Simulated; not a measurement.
# ScAg: relativity, spin-orbit coupling and the nucleus

Aim: hold the cell of ScAg and change the physics step by step: no relativity; spin-orbit coupling on.

Method: DFT, at the level named in each step.

## 1. The starting structure

Symmetry: Pm-3m, No. 221, cubic system. The conventional cell has a = 3.421 Å, b = 3.421 Å, c = 3.421 Å, α = 90.00°, β = 90.00°, γ = 90.00°. Sc (site symmetry m-3m) is surrounded by 8 Ag at 2.96 Å. Around Ag (site symmetry m-3m) lie 8 Sc at 2.96 Å.

Structure file:

```xyz
2
Lattice="3.4211 0.0000 0.0000 0.0000 3.4211 0.0000 0.0000 0.0000 3.4211" Properties=species:S:1:pos:R:3 pbc="T T T"
Sc    1.7106    1.7106    1.7106
Ag    0.0000    0.0000    0.0000
```

The cell is one relaxed in the Materials Project, used as it stands.

Atoms are numbered in the order of the input: Sc1, Ag2.

## 2. No relativity, LAPW

Input file input.yaml:

```yaml
crystal:
  lattice:
    - [3.42110253, 0.0, 0.0]
    - [0.0, 3.42110253, 0.0]
    - [0.0, 0.0, 3.42110253]
  atoms:
    - { symbol: Sc, position: [0.5, 0.5, 0.5] }
    - { symbol: Ag, position: [0.0, 0.0, 0.0] }
kpoints:
  mp_grid: { grid: [10, 10, 10] }
  band_path:
    path:
      - [0.0, 0.0, 0.0]
      - [0.0, 0.5, 0.0]
      - [0.5, 0.5, 0.0]
      - [0.0, 0.0, 0.0]
      - [0.5, 0.5, 0.5]
      - [0.0, 0.5, 0.0]
      - [0.5, 0.5, 0.5]
      - [0.5, 0.5, 0.0]
    npoints: 5
scf:
  occupations: { method: fermi_dirac, width: 0.05 }
hamiltonian:
  xc: pbesol
  pseudopotentials:
    kind: all_electron
    lapw: { basis_error: 0.00025 }
    relativity: none
output:
  forces: true
  stress: true
  eigenvalues: true
```

Standard output, cut to the lines that bear on the results:

```text
LAPW: plane waves up to 8.055 Å⁻¹, error target 2.5e-4 eV per atom; Sc in spheres of 1.445 Å, 11 of its electrons in bands, Dirac shells []; Ag in spheres of 1.518 Å, 19 of its electrons in bands, Dirac shells []
[...]
Pseudopotentials: kind: all_electron
Pseudopotential: Sc, LAPW, valence charge 11, Schrödinger's equation, point nucleus
Pseudopotential: Ag, LAPW, valence charge 19, Schrödinger's equation, point nucleus
Functional definition: PBEsol
[...]
Crystal: 2 atoms, lattice volume = 40.040 Å³
Basis set: ecut = 247.1802821329565 eV, 365 PW (Γ), exchange–correlation at level 2
Bands: 19, of which v1, the nominal top of the filled ones, is band 15 counted from 1 (14 counted from 0)
Symmetry: 48 space group operations
Space group: Pm-3m (ITA 221), of the structure as read, at distance tolerance 3.4e-5 Å
k-points: 56 of 1000
[...]
SCF iter   1: F=—  HF=-162098.429643 eV  |F-HF|=—  |Δ(HF+E_count)|=         —  Δρ=2.56e-2  dr2=2.77e-1  ethr=9.19e-4  ⟨swp⟩=2.4  Hψ=7098  notcnv=0
[...]
the basis was enlarged: its passes take 316.9 KiB over the memory plan, 1 of 1 planned eigensolver slots
[...]
SCF iter  10: F=-162097.545572 eV  HF=-162097.545572 eV  |F-HF|=3.90e-9  |Δ(HF+E_count)|=   4.60e-9  Δρ=4.81e-6  dr2=1.16e-8  ethr=5.24e-10  ⟨swp⟩=2.0  Hψ=3189  notcnv=0
[...]
NSCF: frozen V_eff on 36 k-points
SCF converged after 10 iterations
Free energy (F): -162097.545572 eV
[...]
E sigma→0 (E₀):  -162097.537638 eV
Entropy (-TS):   -0.015868 eV (-7.934 meV/atom)
Fermi energy:    14.307365 eV
[...]
--- Forces (eV/Å), atoms counted from 1 ---
  atom   1  Sc    -0.00000000     0.00000000    -0.00000000
  atom   2  Ag    -0.00000000    -0.00000000    -0.00000000
[...]
--- Stress (GPa, compression-positive) ---
        1.104414      -0.000000       0.000000
       -0.000000       1.104414       0.000000
        0.000000       0.000000       1.104414
  P = ⅓ Tr σ = 1.1044 GPa (11.044 kbar)
--- Band table (eV; the first three rows and the last of 56) ---
  k-point 0: bands = ["-70.7312", "-39.6620", "-39.6620", "-39.6620", "-34.8038", "-14.0398", "-14.0398", "-14.0398", "7.8159", "8.3285", "8.3285", "9.2769", "9.2769", "9.2769", "14.7452", "14.7452", "16.9065", "16.9065", "16.9065"]
[...]
```

Run time: 17 s. Hardware: 1 thread, shared host.

In short: pressure 1.10 GPa; no gap.

## 3. Spin-orbit coupling on, LAPW

input.yaml, as its differences from that of step 2:

```diff
@@ -25,6 +25,3 @@
   xc: pbesol
-  pseudopotentials:
-    kind: all_electron
-    lapw: { basis_error: 0.00025 }
-    relativity: none
+  pseudopotentials: { kind: all_electron, lapw: { basis_error: 0.00025 } }
 output:
@@ -33 +30,4 @@
   eigenvalues: true
+magnetization:
+  noncollinear: true
+  spin_orbit: true
```

Standard output:

```text
LAPW: plane waves up to 8.063 Å⁻¹, error target 2.5e-4 eV per atom; Dirac's equation on spinors; Sc in spheres of 1.446 Å, 11 of its electrons in bands; Ag in spheres of 1.516 Å, 19 of its electrons in bands
Engine: dft
Pseudopotentials: kind: all_electron
Pseudopotential: Sc, LAPW, valence charge 11, Dirac's equation, gaussian nucleus
Pseudopotential: Ag, LAPW, valence charge 19, Dirac's equation, gaussian nucleus
Functional definition: PBEsol
  exchange = pbesol_x
  correlation = pbesol_c
non-collinear run that drives no moment, with spin-orbit: no starting moment large enough to seed its density (crystal.atoms[].spin), no starting occupations that ask for one, no magnetisation constraint and no magnetic field, so the semilocal B_xc is pinned to zero
Crystal: 2 atoms, lattice volume = 40.040 Å³
Basis set: ecut = 247.71141033913577 eV, 365 PW (Γ), exchange–correlation at level 2
Bands: 38, of which v1, the nominal top of the filled ones, is band 30 counted from 1 (29 counted from 0)
Symmetry: 48 space group operations + 48 with time reversal
Magnetic group: BNS 221.93 (UNI 1595), of the structure as read, at distance tolerance 3.4e-5 Å
k-points: 56 of 1000
Non-local potential: Sc, projectors of the file, none
Non-local potential: Ag, projectors of the file, none
Initial density: superposition of atomic densities (chi_scale 0.1, normalization cell, long waves kept (reshape's long-wave potential 0.00 eV rms))
Initial wavefunctions: plane waves of lowest kinetic energy (no species holds an atomic orbital)
Functional: x = pbesol(κ = 0.804, μ = 0.12345679012345678), c = pbesol(β = 0.046)
iter 1 solved again at ethr=9.60e-4 eV; its pass at ethr=1.00e-1 eV (dr2=2.88e-1 eV) is discarded
SCF iter   1: F=—  HF=-165393.777598 eV  |F-HF|=—  |Δ(HF+E_count)|=         —  Δρ=2.68e-2  dr2=2.89e-1  dr2_m=0.00e0 (ungated)  ethr=9.60e-4  |M|=0.00e0 ∫|m|=0.00e0 μB  β_m=0.30  ⟨swp⟩=2.2  Hψ=15632  notcnv=0
preconditioner: auto → Kerker (q_TF=auto, 2.600 Å⁻¹)  [metal: Δε(μ)=0.020 eV  Ē_g=4.973 eV  σ=0.050 eV  W_gap=0.10  n_scr=18 (ndim 8)  ℏωp=22.0 eV  f_vac=0.000  D(μ)=2.43/eV (n_scr^D=26)]
spin=Noncollinear: Kerker preconditioning applied to the charge; magnetization (m_x, m_y, m_z) channels mix plain (no charge-response kernel on spin).
SCF iter   2: F=—  HF=-165392.933353 eV  |F-HF|=—  |Δ(HF+E_count)|=   8.44e-1  Δρ=1.43e-2  dr2=1.41e-1  dr2_m=0.00e0 (ungated)  ethr=9.60e-4  |M|=0.00e0 ∫|m|=0.00e0 μB  β_m=0.28  ⟨swp⟩=3.0  Hψ=7258  notcnv=0
SCF iter   3: F=—  HF=-165392.845494 eV  |F-HF|=—  |Δ(HF+E_count)|=   8.79e-2  Δρ=9.59e-3  dr2=4.91e-2  dr2_m=0.00e0 (ungated)  ethr=4.69e-4  |M|=0.00e0 ∫|m|=0.00e0 μB  β_m=0.45  ⟨swp⟩=2.1  Hψ=6730  notcnv=0
SCF iter   4: F=—  HF=-165392.822916 eV  |F-HF|=—  |Δ(HF+E_count)|=         —  Δρ=4.29e-3  dr2=9.96e-3  dr2_m=0.00e0 (ungated)  ethr=1.64e-4  |M|=0.00e0 ∫|m|=0.00e0 μB  β_m=0.68  ⟨swp⟩=2.1  Hψ=6728  notcnv=0
the basis was enlarged: its passes take 4.9 MiB over the memory plan, 1 of 1 planned eigensolver slots
SCF iter   5: F=—  HF=-165392.823099 eV  |F-HF|=—  |Δ(HF+E_count)|=   1.83e-4  Δρ=1.68e-3  dr2=2.47e-3  dr2_m=0.00e0 (ungated)  ethr=3.32e-5  |M|=0.00e0 ∫|m|=0.00e0 μB  β_m=0.84  ⟨swp⟩=2.0  Hψ=6340  notcnv=0
iter 6 solved again at ethr=1.53e-7 eV; its pass at ethr=8.24e-6 eV (dr2=4.58e-5 eV) is discarded
SCF iter   6: F=—  HF=-165392.822630 eV  |F-HF|=—  |Δ(HF+E_count)|=   4.70e-4  Δρ=3.61e-4  dr2=4.60e-5  dr2_m=0.00e0 (ungated)  ethr=1.53e-7  |M|=0.00e0 ∫|m|=0.00e0 μB  β_m=0.87  ⟨swp⟩=2.2  Hψ=10702  notcnv=0
SCF iter   7: F=—  HF=-165392.822580 eV  |F-HF|=—  |Δ(HF+E_count)|=   4.92e-5  Δρ=1.12e-4  dr2=3.98e-6  dr2_m=0.00e0 (ungated)  ethr=1.53e-7  |M|=0.00e0 ∫|m|=0.00e0 μB  β_m=0.87  ⟨swp⟩=2.6  Hψ=6436  notcnv=0
SCF iter   8: F=—  HF=-165392.822570 eV  |F-HF|=—  |Δ(HF+E_count)|=   1.05e-5  Δρ=7.10e-5  dr2=3.92e-6  dr2_m=0.00e0 (ungated)  ethr=1.33e-8  |M|=0.00e0 ∫|m|=0.00e0 μB  β_m=0.93  ⟨swp⟩=2.8  Hψ=6544  notcnv=0
SCF iter   9: F=—  HF=-165392.822570 eV  |F-HF|=—  |Δ(HF+E_count)|=   4.05e-7  Δρ=2.38e-5  dr2=4.95e-7  dr2_m=0.00e0 (ungated)  ethr=1.31e-8  |M|=0.00e0 ∫|m|=0.00e0 μB  β_m=0.94  ⟨swp⟩=2.0  Hψ=6338  notcnv=0
SCF iter  10: F=-165392.822569 eV  HF=-165392.822569 eV  |F-HF|=1.86e-8  |Δ(HF+E_count)|=   1.95e-7  Δρ=4.31e-6  dr2=9.53e-9  dr2_m=0.00e0 (ungated)  ethr=1.65e-9  |M|=0.00e0 ∫|m|=0.00e0 μB  ⟨swp⟩=2.1  Hψ=6360  notcnv=0
SCF 1 converged in 10 iterations: F = -165392.822569 eV  dr2 = 9.53e-9
NSCF: frozen V_eff on 36 k-points
SCF converged after 10 iterations
Magnetization: |M| = 0.0000 μB,  M = (+0.0000, +0.0000, +0.0000) μB
Absolute magnetization: 0.0000 μB (∫|m|)
  site 0: m = (+0.0000, +0.0000, +0.0000) μB, |m| = 0.0000 μB  (R = 1.45 Å)
  site 1: m = (+0.0000, +0.0000, +0.0000) μB, |m| = 0.0000 μB  (R = 1.52 Å)
Free energy (F): -165392.822569 eV
Harris-Foulkes:  -165392.822569 eV  (|F-HF|=1.86e-8)
Internal energy: -165392.808237 eV  (E = F + TS)
E sigma→0 (E₀):  -165392.815403 eV
Entropy (-TS):   -0.014332 eV (-7.166 meV/atom)
Fermi energy:    14.204870 eV
--- Per-component energies (eV) ---
  E_band       = -425.143186
  E_kinetic    = 172280.604514
  E_xc         = -5036.513107
  E_electrostatic = -332636.899645  (all electrons and nuclei)
  E_smearing   = -0.014332  (= −TS)
  E_closure    = 0.000000  (closes the sum)
  E_atoms      = -165383.982235  (free atoms, spherical and without spin; not in F)
  Σ components = -165392.822569   (vs F -165392.822569, Δ=0.00e0)
  Basis errors (estimates in eV, not in F): energy 4.8e-5 per atom: plane waves 3.7e-5 (1.9e-5 summed), levels above the bands 3.2e-29, relativity 1.8e-8, radial functions 1.1e-5, core shells 1.5e-7; eigenvalues (radial functions only) 4.5e-7; not estimated: angular momenta, meshes, grids; target (lapw.basis_error) 2.5e-4; muffin-tin radii Sc 1.446 Å, Ag 1.516 Å
--- Forces (eV/Å), atoms counted from 1 ---
  atom   1  Sc    -0.00000000     0.00000000     0.00000000
  atom   2  Ag     0.00000000     0.00000000     0.00000000
  max |Σ_I F_I| component: 9.47e-30 eV/Å
--- Stress (GPa, compression-positive) ---
       -2.886946       0.000000       0.000000
        0.000000      -2.886946       0.000000
        0.000000       0.000000      -2.886946
  P = ⅓ Tr σ = -2.8869 GPa (-28.869 kbar)
--- Band table (eV; the first three rows and the last of 56) ---
  k-point 0: bands = ["-78.2544", "-78.2544", "-45.2886", "-45.2886", "-40.1503", "-40.1503", "-40.1503", "-40.1503", "-35.6778", "-35.6778", "-14.6544", "-14.6544", "-14.1417", "-14.1417", "-14.1417", "-14.1417", "7.3745", "7.3745", "8.4856", "8.4856", "8.4856", "8.4856", "9.5044", "9.5044", "9.5044", "9.5044", "9.7840", "9.7840", "14.7460", "14.7460", "14.7460", "14.7460", "16.8525", "16.8525", "16.8525", "16.8525", "16.8928", "16.8928"]
  k-point 1: bands = ["-78.2543", "-78.2543", "-45.2888", "-45.2888", "-40.1511", "-40.1511", "-40.1502", "-40.1502", "-35.6766", "-35.6766", "-14.6583", "-14.6583", "-14.1508", "-14.1508", "-14.1408", "-14.1408", "7.5257", "7.5257", "8.5119", "8.5119", "8.5440", "8.5440", "9.4892", "9.4892", "9.5065", "9.5065", "9.7741", "9.7741", "14.7046", "14.7046", "14.7374", "14.7374", "16.6147", "16.6147", "16.6508", "16.6508", "16.8451", "16.8451"]
  k-point 2: bands = ["-78.2542", "-78.2542", "-45.2893", "-45.2893", "-40.1531", "-40.1531", "-40.1500", "-40.1500", "-35.6735", "-35.6735", "-14.6693", "-14.6693", "-14.1735", "-14.1735", "-14.1384", "-14.1384", "7.9465", "7.9465", "8.5818", "8.5818", "8.7191", "8.7191", "9.4581", "9.4581", "9.5043", "9.5043", "9.7579", "9.7579", "14.5850", "14.5850", "14.5934", "14.5934", "16.1334", "16.1334", "16.1828", "16.1828", "16.7851", "16.7851"]
  k-point 55: bands = ["-78.2532", "-78.2532", "-45.2948", "-45.2948", "-40.1601", "-40.1601", "-40.1601", "-40.1601", "-35.6443", "-35.6443", "-14.7599", "-14.7599", "-14.2544", "-14.2544", "-14.2544", "-14.2544", "8.6999", "8.6999", "8.6999", "8.6999", "9.0384", "9.0384", "10.1547", "10.1547", "10.1547", "10.1547", "12.8678", "12.8678", "13.0361", "13.0361", "13.0361", "13.0361", "17.3809", "17.3809", "17.3809", "17.3809", "17.8040", "17.8040"]
```

Run time: 2.9 min. Hardware: 1 thread, shared host.

In short: pressure -2.89 GPa; no gap.

At the corners of the path (eV, zero at the Fermi level):

| point | band 27 | band 28 | band 29 | band 30 | band 31 | band 32 | band 33 |
| --- | --- | --- | --- | --- | --- | --- | --- |
| Γ | -4.42 | -4.42 | 0.54 | 0.54 | 0.54 | 0.54 | 2.65 |
| X | -3.22 | -3.22 | -2.43 | -2.43 | 0.08 | 0.08 | 1.07 |
| M | -1.78 | -1.78 | -0.09 | -0.09 | 0.06 | 0.06 | 0.88 |
| Γ | -4.42 | -4.42 | 0.54 | 0.54 | 0.54 | 0.54 | 2.65 |
| R | -1.34 | -1.34 | -1.17 | -1.17 | -1.17 | -1.17 | 3.18 |
| X | -3.22 | -3.22 | -2.43 | -2.43 | 0.08 | 0.08 | 1.07 |
| R | -1.34 | -1.34 | -1.17 | -1.17 | -1.17 | -1.17 | 3.18 |
| M | -1.78 | -1.78 | -0.09 | -0.09 | 0.06 | 0.06 | 0.88 |

## 4. Spin-orbit coupling on, PAW

input.yaml, as its differences from that of step 3:

```diff
@@ -25,3 +25,3 @@
   xc: pbesol
-  pseudopotentials: { kind: all_electron, lapw: { basis_error: 0.00025 } }
+  pseudopotentials: { kind: paw_fr }
 output:
@@ -30,2 +30,3 @@
   eigenvalues: true
+  efg: { contact_densities: true }
 magnetization:
```

Standard output, cut to the lines that bear on the results:

```text
[...]
Pseudopotentials: kind: paw_fr
Pseudopotential: Sc, paw_fr, valence charge 11, recommended cutoff 420 eV (normal)#standard-fr
Pseudopotential: Ag, paw_fr, valence charge 19, recommended cutoff 420 eV (normal)#standard-fr
Functional definition: PBEsol
[...]
non-collinear run that drives no moment, with spin-orbit: no starting moment large enough to seed its density (crystal.atoms[].spin), no starting occupations that ask for one, no magnetisation constraint and no magnetic field, so the semilocal B_xc is pinned to zero
Crystal: 2 atoms, lattice volume = 40.040 Å³
Basis set: ecut = 420 eV, 751 PW (Γ), exchange–correlation on 48×48×48 points (8 copies of the dense FFT grid, shifted against one another)
Bands: 38, of which v1, the nominal top of the filled ones, is band 30 counted from 1 (29 counted from 0)
Symmetry: 48 space group operations + 48 with time reversal
[...]
Free energy (F): -9636.582864 eV
[...]
E sigma→0 (E₀):  -9636.575704 eV
Entropy (-TS):   -0.014319 eV (-7.160 meV/atom)
Fermi energy:    13.404843 eV
[...]
--- Forces (eV/Å), atoms counted from 1 ---
  atom   1  Sc    -0.00000000    -0.00000000    -0.00000000
  atom   2  Ag    -0.00000000    -0.00000000    -0.00000000
[...]
--- Stress (GPa, compression-positive) ---
       -2.879801       0.000000       0.000000
        0.000000      -2.879801       0.000000
        0.000000       0.000000      -2.879801
  P = ⅓ Tr σ = -2.8798 GPa (-28.798 kbar)
--- PAW observables at the nuclei: V_zz in 10²¹ V/m², potentials from the cell's mean, atoms counted from 1 ---
  atom   1  Sc V_zz =    +0.000000   η = 0.0000   by run symmetry: forbidden
            electrostatic potential = -2372.258688 V   contact ρ = 48440.477909 e/Å³
  atom   2  Ag V_zz =    -0.000000   η = 0.0000   by run symmetry: forbidden
            electrostatic potential = -7482.343243 V   contact ρ = 949176.307493 e/Å³
--- Band table (eV; the first three rows and the last of 56) ---
[...]
```

Wall time 26 s (1 thread, shared host).

Result: pressure -2.88 GPa; no gap.

## 5. Comparison

| run | pressure (GPa) | SCF cycles, all passes | time |
| --- | --- | --- | --- |
| no relativity, LAPW | 1.10 | 10 | 17 s |
| spin-orbit coupling on, LAPW | -2.89 | 10 | 2.9 min |
| spin-orbit coupling on, PAW | -2.88 | 9 | 26 s |

## 6. What came out

| quantity | value |
| --- | --- |
| pressure, no relativity, LAPW | 1.10 GPa |
| pressure, spin-orbit coupling on, LAPW | -2.89 GPa |

What this shows: Going from no relativity to the run with spin-orbit coupling (scalar and spin-orbit effects together) moves the pressure by -3.99 GPa; the heaviest element has Z = 47. With spin-orbit coupling: in pressure, PAW differs from LAPW by less than 0.01 GPa.
